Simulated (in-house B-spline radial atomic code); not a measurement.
# Zr: a fraction of an electron removed from 5s

Aim: the energy of Zr as a fraction of an electron is removed from 5s, to see how far it bends away from a straight line.

Method: scalar-relativistic (spin-free one-electron X2C) SCAN, spin-polarised, spherical fractional occupations, Fermi nucleus, basis-set limit. Code: in-house B-spline radial atomic code version 1.

**The experiment to reproduce.**

From NIST Atomic Spectra Database: ionisation energy of Zr 6.63413 eV.

The runs below are set against these values where they give the same quantity.

## 1. The atom as given

```
element       : zirconium (Z = 40)
charge        : 0
electrons     : 40
configuration : [Kr] 4d2 5s2
Hamiltonian   : scalar-relativistic (X2C)
nucleus       : Fermi, rms radius 4.269 fm
```

The outer shells:

[Kr] 4d2 5s2
```
[Kr] core
4d [↑ ][↑ ][  ][  ][  ]
5s [↑↓]
```

Where spins are not typed, each open shell is filled with up spins first.

## 2. The start, at fraction 0

The run's settings:

```ini
Z = 40
electrons = 40.0
configuration = [Kr] 4d2 5s2
hamiltonian = x2c
method = scan,scan
spin_polarised = True
nucleus = fermi
rms_radius = 4.2694
mass_number = 90
atomic_mass = 89.904698755
speed_of_light = 137.035999084
```

Results of the run (chosen fields of its result record, rounded):

```text
{
  "status": "converged",
  "scf [iteration, energy, orbital gradient]": [
    [1, -3598.52751796, 0.122],
    [2, -3598.53476981, 0.00202],
    [3, -3598.53487567, 0.00135],
    [4, -3598.53489972, 0.000905],
    [5, -3598.53491476, 0.000303],
    [6, -3598.53491658, 7.39e-05],
    [7, -3598.53491674, 2.41e-05],
    [8, -3598.53491675, 6.03e-06],
    [9, -3598.53491676, 4.05e-06],
    [10, -3598.53491676, 2.83e-06],
    [11, -3598.53491676, 1.18e-06],
    [12, -3598.53491676, 1.34e-07]
  ],
  "energy [hartree]": {"total": -3598.53491676, "kinetic": 3718.53047796, "nuclear": -8684.18919429, "coulomb": 1482.4063138, "xc": -115.282514221},
  "orbitals [hartree, bohr; first row names the columns]": [
    ["name", "occ", "eps", "<r>", "<r^2>", "<1/r>", "r_max"],
    ["1s up", 1.0, -655.63554, 0.036599, 0.0018179, 42.487, 0.023586],
    ["1s down", 1.0, -655.6358, 0.036599, 0.0018179, 42.487, 0.023586],
    ["2s up", 1.0, -91.320749, 0.1621, 0.031052, 9.4876, 0.13678],
    ["2s down", 1.0, -91.314048, 0.16209, 0.03105, 9.488, 0.13677],
    ["2p up", 3.0, -81.344806, 0.14156, 0.024514, 9.0356, 0.10933],
    ["2p down", 3.0, -81.339891, 0.14155, 0.024512, 9.0359, 0.10933],
    ["3s up", 1.0, -15.165954, 0.45716, 0.23976, 3.1924, 0.40764],
    ["3s down", 1.0, -15.162976, 0.45722, 0.23981, 3.1917, 0.4077],
    ["3p up", 3.0, -11.877973, 0.46132, 0.2481, 2.9928, 0.40209],
    ["3p down", 3.0, -11.874366, 0.46136, 0.24813, 2.9923, 0.40216],
    ["3d up", 5.0, -6.5064581, 0.4526, 0.24785, 2.7391, 0.34836],
    ["3d down", 5.0, -6.5000633, 0.45257, 0.24776, 2.7388, 0.34846],
    ["4s up", 1.0, -2.0838393, 1.2199, 1.6881, 1.1124, 1.0833],
    ["4s down", 1.0, -2.0424338, 1.2121, 1.6653, 1.1209, 1.0779],
    ["4p up", 3.0, -1.2518881, 1.3764, 2.1774, 0.97046, 1.184],
    ["4p down", 3.0, -1.2009126, 1.362, 2.1298, 0.98168, 1.1756],
    ["4d up", 2.0, -0.15576204, 2.2607, 6.3339, 0.60166, 1.6069],
    ["5s up", 1.0, -0.18107926, 3.5949, 14.722, 0.35755, 3.0667],
    ["5s down", 1.0, -0.15121175, 3.9624, 17.894, 0.3179, 3.3079]
  ],
  "sum_r [bohr^k]": {"-1": 219.8619, "1": 32.18059, "2": 66.21726}
}
```

Wall time 0.36 s (1 thread, shared host).

Meta-GGA runs start from a PBE run whose iterations are not counted.

## 3. 0.03 electron removed from 5s

Changes to the settings of step 2:

```diff
@@ -1,4 +1,4 @@
 Z = 40
-electrons = 40.0
-configuration = [Kr] 4d2 5s2
+electrons = 39.97
+configuration = [Kr] 4d2 5s1.97
 hamiltonian = x2c
```

Results of the run:

```text
{
  "status": "converged",
  "scf [iteration, energy, orbital gradient]": [
    [1, -3598.52289933, 0.122],
    [2, -3598.53015984, 0.00204],
    [3, -3598.53026433, 0.0014],
    [4, -3598.53028859, 0.000926],
    [5, -3598.53030358, 0.000293],
    [6, -3598.53030518, 5.91e-05],
    [7, -3598.53030529, 1.46e-05],
    [8, -3598.53030529, 6.6e-06],
    [9, -3598.53030529, 4.69e-06],
    [10, -3598.53030529, 2.56e-06],
    [11, -3598.53030529, 7.41e-07],
    [12, -3598.53030529, 9.68e-08]
  ],
  "energy [hartree]": {"total": -3598.53030529, "kinetic": 3718.52632452, "nuclear": -8683.92120967, "coulomb": 1482.14313992, "xc": -115.278560056},
  "orbitals [hartree, bohr; first row names the columns]": [
    ["name", "occ", "eps", "<r>"],
    ["1s up", 1.0, -655.64219, 0.036599],
    ["1s down", 1.0, -655.64243, 0.036599],
    ["2s up", 1.0, -91.327356, 0.1621],
    ["2s down", 1.0, -91.320631, 0.16209],
    ["2p up", 3.0, -81.351415, 0.14156],
    ["2p down", 3.0, -81.346476, 0.14155],
    ["3s up", 1.0, -15.172567, 0.45716],
    ["3s down", 1.0, -15.169564, 0.45722],
    ["3p up", 3.0, -11.884587, 0.46132],
    ["3p down", 3.0, -11.88095, 0.46136],
    ["3d up", 5.0, -6.5130748, 0.4526],
    ["3d down", 5.0, -6.5066388, 0.45257],
    ["4s up", 1.0, -2.0905188, 1.2199],
    ["4s down", 1.0, -2.0489657, 1.2121],
    ["4p up", 3.0, -1.2585913, 1.3764],
    ["4p down", 3.0, -1.2074538, 1.3619],
    ["4d up", 2.0, -0.16231507, 2.2565],
    ["5s up", 1.0, -0.18731379, 3.5872],
    ["5s down", 0.97, -0.15624384, 3.9517]
  ],
  "sum_r [bohr^k]": {"-1": 219.8552, "1": 32.03511, "2": 65.4464},
  "energy_minus_base [hartree]": 0.00461146209
}
```

Wall time 0.27 s (1 thread, shared host).

energy_minus_base is the energy less that of the reference run.

## 4. 0.25 electron removed from 5s

Changes to the settings of step 3:

```diff
@@ -1,4 +1,4 @@
 Z = 40
-electrons = 39.97
-configuration = [Kr] 4d2 5s1.97
+electrons = 39.75
+configuration = [Kr] 4d2 5s1.75
 hamiltonian = x2c
```

Results of the run:

```text
{
  "status": "converged",
  "scf [iteration, energy, orbital gradient]": [
    [1, -3598.48447535, 0.122],
    [2, -3598.49177661, 0.0024],
    [3, -3598.4918638, 0.00157],
    [4, -3598.49188568, 0.00102],
    [5, -3598.49189863, 0.000302],
    [6, -3598.49189989, 7.7e-05],
    [7, -3598.49189998, 2.42e-05],
    [8, -3598.49189999, 3.01e-06],
    [9, -3598.49189999, 2.42e-06],
    [10, -3598.49189999, 7.89e-07],
    [11, -3598.49189999, 4.33e-07],
    [12, -3598.49189999, 1.14e-07]
  ],
  "energy [hartree]": {"total": -3598.49189999, "kinetic": 3718.49057742, "nuclear": -8681.89926146, "coulomb": 1480.166284, "xc": -115.249499947},
  "orbitals [hartree, bohr; first row names the columns]": [
    ["name", "occ", "eps", "<r>"],
    ["1s up", 1.0, -655.69239, 0.036599],
    ["1s down", 1.0, -655.69247, 0.036599],
    ["2s up", 1.0, -91.377177, 0.1621],
    ["2s down", 1.0, -91.370277, 0.16209],
    ["2p up", 3.0, -81.401256, 0.14156],
    ["2p down", 3.0, -81.396135, 0.14155],
    ["3s up", 1.0, -15.22242, 0.45716],
    ["3s down", 1.0, -15.219222, 0.45721],
    ["3p up", 3.0, -11.934456, 0.46132],
    ["3p down", 3.0, -11.93058, 0.46136],
    ["3d up", 5.0, -6.5629573, 0.4526],
    ["3d down", 5.0, -6.5562055, 0.45256],
    ["4s up", 1.0, -2.1408028, 1.22],
    ["4s down", 1.0, -2.0981335, 1.2123],
    ["4p up", 3.0, -1.309032, 1.3766],
    ["4p down", 3.0, -1.2566903, 1.3613],
    ["4d up", 2.0, -0.21155015, 2.2267],
    ["5s up", 1.0, -0.23398987, 3.5321],
    ["5s down", 0.75, -0.19260289, 3.8788]
  ],
  "sum_r [bohr^k]": {"-1": 219.8046, "1": 30.99548, "2": 60.08831},
  "energy_minus_base [hartree]": 0.0430167634
}
```

Wall time 0.27 s (1 thread, shared host).

## 5. 0.3 electron removed from 5s

Changes to the settings of step 4:

```diff
@@ -1,4 +1,4 @@
 Z = 40
-electrons = 39.75
-configuration = [Kr] 4d2 5s1.75
+electrons = 39.7
+configuration = [Kr] 4d2 5s1.7
 hamiltonian = x2c
```

Results of the run:

```text
{
  "status": "converged",
  "scf [iteration, energy, orbital gradient]": [
    [1, -3598.47464613, 0.122],
    [2, -3598.48195619, 0.00247],
    [3, -3598.48203906, 0.00162],
    [4, -3598.4820611, 0.00104],
    [5, -3598.48207426, 0.000292],
    [6, -3598.48207548, 5.64e-05],
    [7, -3598.48207555, 1.36e-05],
    [8, -3598.48207556, 1.29e-06],
    [9, -3598.48207556, 5.47e-07],
    [10, -3598.48207556, 3.51e-07]
  ],
  "energy [hartree]": {"total": -3598.48207556, "kinetic": 3718.48096177, "nuclear": -8681.42350062, "coulomb": 1479.70333394, "xc": -115.242870643},
  "orbitals [hartree, bohr; first row names the columns]": [
    ["name", "occ", "eps", "<r>"],
    ["1s up", 1.0, -655.7042, 0.036599],
    ["1s down", 1.0, -655.70424, 0.036599],
    ["2s up", 1.0, -91.388901, 0.1621],
    ["2s down", 1.0, -91.38196, 0.16209],
    ["2p up", 3.0, -81.412986, 0.14156],
    ["2p down", 3.0, -81.407821, 0.14155],
    ["3s up", 1.0, -15.234146, 0.45716],
    ["3s down", 1.0, -15.230901, 0.45721],
    ["3p up", 3.0, -11.946185, 0.46132],
    ["3p down", 3.0, -11.942252, 0.46136],
    ["3d up", 5.0, -6.57469, 0.4526],
    ["3d down", 5.0, -6.5678625, 0.45256],
    ["4s up", 1.0, -2.1525961, 1.22],
    ["4s down", 1.0, -2.1096636, 1.2124],
    ["4p up", 3.0, -1.3208534, 1.3766],
    ["4p down", 3.0, -1.2682424, 1.3612],
    ["4d up", 2.0, -0.22310345, 2.2203],
    ["5s up", 1.0, -0.2447269, 3.519],
    ["5s down", 0.7, -0.20045291, 3.8654]
  ],
  "sum_r [bohr^k]": {"-1": 219.7927, "1": 30.76603, "2": 58.9421},
  "energy_minus_base [hartree]": 0.0528411993
}
```

Wall time 0.25 s (1 thread, shared host).

## 6. 0.42 electron removed from 5s

Changes to the settings of step 5:

```diff
@@ -1,4 +1,4 @@
 Z = 40
-electrons = 39.7
-configuration = [Kr] 4d2 5s1.7
+electrons = 39.58
+configuration = [Kr] 4d2 5s1.58
 hamiltonian = x2c
```

Results of the run:

```text
{
  "status": "converged",
  "scf [iteration, energy, orbital gradient]": [
    [1, -3598.44947371, 0.122],
    [2, -3598.4567972, 0.00235],
    [3, -3598.45687298, 0.00154],
    [4, -3598.45689418, 0.001],
    [5, -3598.45690695, 0.000293],
    [6, -3598.45690818, 6.76e-05],
    [7, -3598.45690826, 1.66e-05],
    [8, -3598.45690827, 2.76e-06],
    [9, -3598.45690827, 1.75e-06],
    [10, -3598.45690827, 1.18e-06],
    [11, -3598.45690827, 7.01e-07],
    [12, -3598.45690827, 1.17e-07]
  ],
  "energy [hartree]": {"total": -3598.45690827, "kinetic": 3718.45711853, "nuclear": -8680.26478502, "coulomb": 1478.57796017, "xc": -115.227201955},
  "orbitals [hartree, bohr; first row names the columns]": [
    ["name", "occ", "eps", "<r>"],
    ["1s up", 1.0, -655.73298, 0.036599],
    ["1s down", 1.0, -655.73293, 0.036599],
    ["2s up", 1.0, -91.417479, 0.1621],
    ["2s down", 1.0, -91.410444, 0.16209],
    ["2p up", 3.0, -81.441577, 0.14156],
    ["2p down", 3.0, -81.43631, 0.14155],
    ["3s up", 1.0, -15.26272, 0.45716],
    ["3s down", 1.0, -15.259361, 0.45721],
    ["3p up", 3.0, -11.974768, 0.46132],
    ["3p down", 3.0, -11.970695, 0.46136],
    ["3d up", 5.0, -6.6032822, 0.4526],
    ["3d down", 5.0, -6.596273, 0.45256],
    ["4s up", 1.0, -2.1812839, 1.22],
    ["4s down", 1.0, -2.1377491, 1.2125],
    ["4p up", 3.0, -1.3496002, 1.3767],
    ["4p down", 3.0, -1.2963465, 1.3608],
    ["4d up", 2.0, -0.2513076, 2.2062],
    ["5s up", 1.0, -0.27034293, 3.4853],
    ["5s down", 0.58, -0.21874971, 3.8353]
  ],
  "sum_r [bohr^k]": {"-1": 219.7637, "1": 30.22223, "2": 56.26285},
  "energy_minus_base [hartree]": 0.0780084856
}
```

Wall time 0.27 s (1 thread, shared host).

## 7. 0.5 electron removed from 5s

Changes to the settings of step 6:

```diff
@@ -1,4 +1,4 @@
 Z = 40
-electrons = 39.58
-configuration = [Kr] 4d2 5s1.58
+electrons = 39.5
+configuration = [Kr] 4d2 5s1.5
 hamiltonian = x2c
```

Results of the run:

```text
{
  "status": "converged",
  "scf [iteration, energy, orbital gradient]": [
    [1, -3598.4315118, 0.122],
    [2, -3598.43883427, 0.00226],
    [3, -3598.43890695, 0.00144],
    [4, -3598.43892738, 0.000911],
    [5, -3598.43893954, 0.000268],
    [6, -3598.43894068, 6.33e-05],
    [7, -3598.43894076, 1.67e-05],
    [8, -3598.43894077, 3.36e-06],
    [9, -3598.43894077, 2.06e-06],
    [10, -3598.43894077, 1.47e-06],
    [11, -3598.43894077, 7.89e-07],
    [12, -3598.43894077, 2.43e-07]
  ],
  "energy [hartree]": {"total": -3598.43894077, "kinetic": 3718.44026077, "nuclear": -8679.47897259, "coulomb": 1477.81680777, "xc": -115.217036712},
  "orbitals [hartree, bohr; first row names the columns]": [
    ["name", "occ", "eps", "<r>"],
    ["1s up", 1.0, -655.75251, 0.036599],
    ["1s down", 1.0, -655.75238, 0.036599],
    ["2s up", 1.0, -91.436863, 0.1621],
    ["2s down", 1.0, -91.429766, 0.16209],
    ["2p up", 3.0, -81.46097, 0.14156],
    ["2p down", 3.0, -81.455635, 0.14155],
    ["3s up", 1.0, -15.282099, 0.45716],
    ["3s down", 1.0, -15.278661, 0.45721],
    ["3p up", 3.0, -11.994153, 0.46132],
    ["3p down", 3.0, -11.989984, 0.46135],
    ["3d up", 5.0, -6.622673, 0.4526],
    ["3d down", 5.0, -6.6155403, 0.45255],
    ["4s up", 1.0, -2.2007202, 1.22],
    ["4s down", 1.0, -2.1567634, 1.2126],
    ["4p up", 3.0, -1.3690713, 1.3768],
    ["4p down", 3.0, -1.3153667, 1.3605],
    ["4d up", 2.0, -0.27042892, 2.1972],
    ["5s up", 1.0, -0.28747709, 3.4627],
    ["5s down", 0.5, -0.23040747, 3.8177]
  ],
  "sum_r [bohr^k]": {"-1": 219.744, "1": 29.86546, "2": 54.53549},
  "energy_minus_base [hartree]": 0.0959759866
}
```

Run time: 0.29 s. Hardware: 1 thread, shared host.

[end of part 1 of 2]
